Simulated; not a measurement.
TiO2 under changes of volume

One of the cells (18.074 Å³/atom); the others are scaled copies at fixed shape and fractional positions:

```xyz
3
Lattice="1.4973 0.8645 6.9815 -1.4973 0.8645 6.9815 0.0000 -1.7290 6.9815" Properties=species:S:1:pos:R:3 pbc="T T T"
Ti    0.0000    0.0000    0.0000
O     0.0000    0.0000    7.9492
O     0.0000    0.0000   12.9955
```


```yaml
Program: an electronic-structure code
Functional: LDA
Potentials_or_basis: built-in PAW
Cutoff: "420 eV (not typed: the program's choice for these potentials)"
k_mesh: 9 × 9 × 9
Occupations: fermi-dirac, width 0.05 eV
Spin: no spin polarisation
```

```tsv
volume (Å³/atom)	energy over the lowest point (meV/atom)	pressure (GPa)	gap on the mesh (eV)	largest force (eV/Å)
16.990	0.00	0.4	2.85	0.080
17.351	2.42	-2.5	2.78	0.249
17.713	11.24	-5.2	2.72	0.553
18.074	25.76	-7.6	2.66	0.833
18.436	45.24	-9.7	2.59	1.091
18.797	69.33	-11.6	2.54	1.329
19.159	?	?	?	?
```

Question: What does the run at 19.159 Å³/atom give?

Answer: Energy over the lowest point 97.47 meV/atom; pressure -13.3 GPa; gap on the mesh 2.48 eV; largest force 1.549 eV/Å.

Worked out: A Birch-Murnaghan fit of order 3 (a polynomial in V^(-2/3)) to the other rows has its minimum at 17.04 Å³/atom with B0 = V·E''(V) = 147 GPa and B' = 4.4 at fixed shape and positions, which overstates the stiffness. It gives 97.45 meV/atom at 19.159 Å³/atom, against the run's 97.47, and -dE/dV = -13.3 GPa, against -13.3. A straight line through the other rows of the gap, of slope -3.08 eV per unit of ln V, extrapolates to 2.48 eV, against the run's 2.48.

Energies are extrapolated to zero smearing.

Caveats: odd divisions of the mesh miss points on the zone boundary, where band edges often lie, so the gap on the mesh can be too wide; the PAW data sets come from PBE, with cores solved anew for the run's functional, which leaves a small shift of forces and pressure; forces of over 1 eV/Å show positions far from the minimum, so gaps and moduli don't describe the material at rest (some runs).

A mesh can miss the band edges.

Run times: 7 timed runs behind this (LDA single point; inputs of 3 atoms) needed 2.6 to 4.3 s of wall time each (median 2.8 s), on one thread of Intel Xeon at 2.3 GHz. Launch command: `dft run input.yaml --threads 1 --pin off --max-ram 3584MiB --backend cpu --events-out ev --progress --plain --runs-dir out`. The hosts were shared with other jobs. The program was a development build.
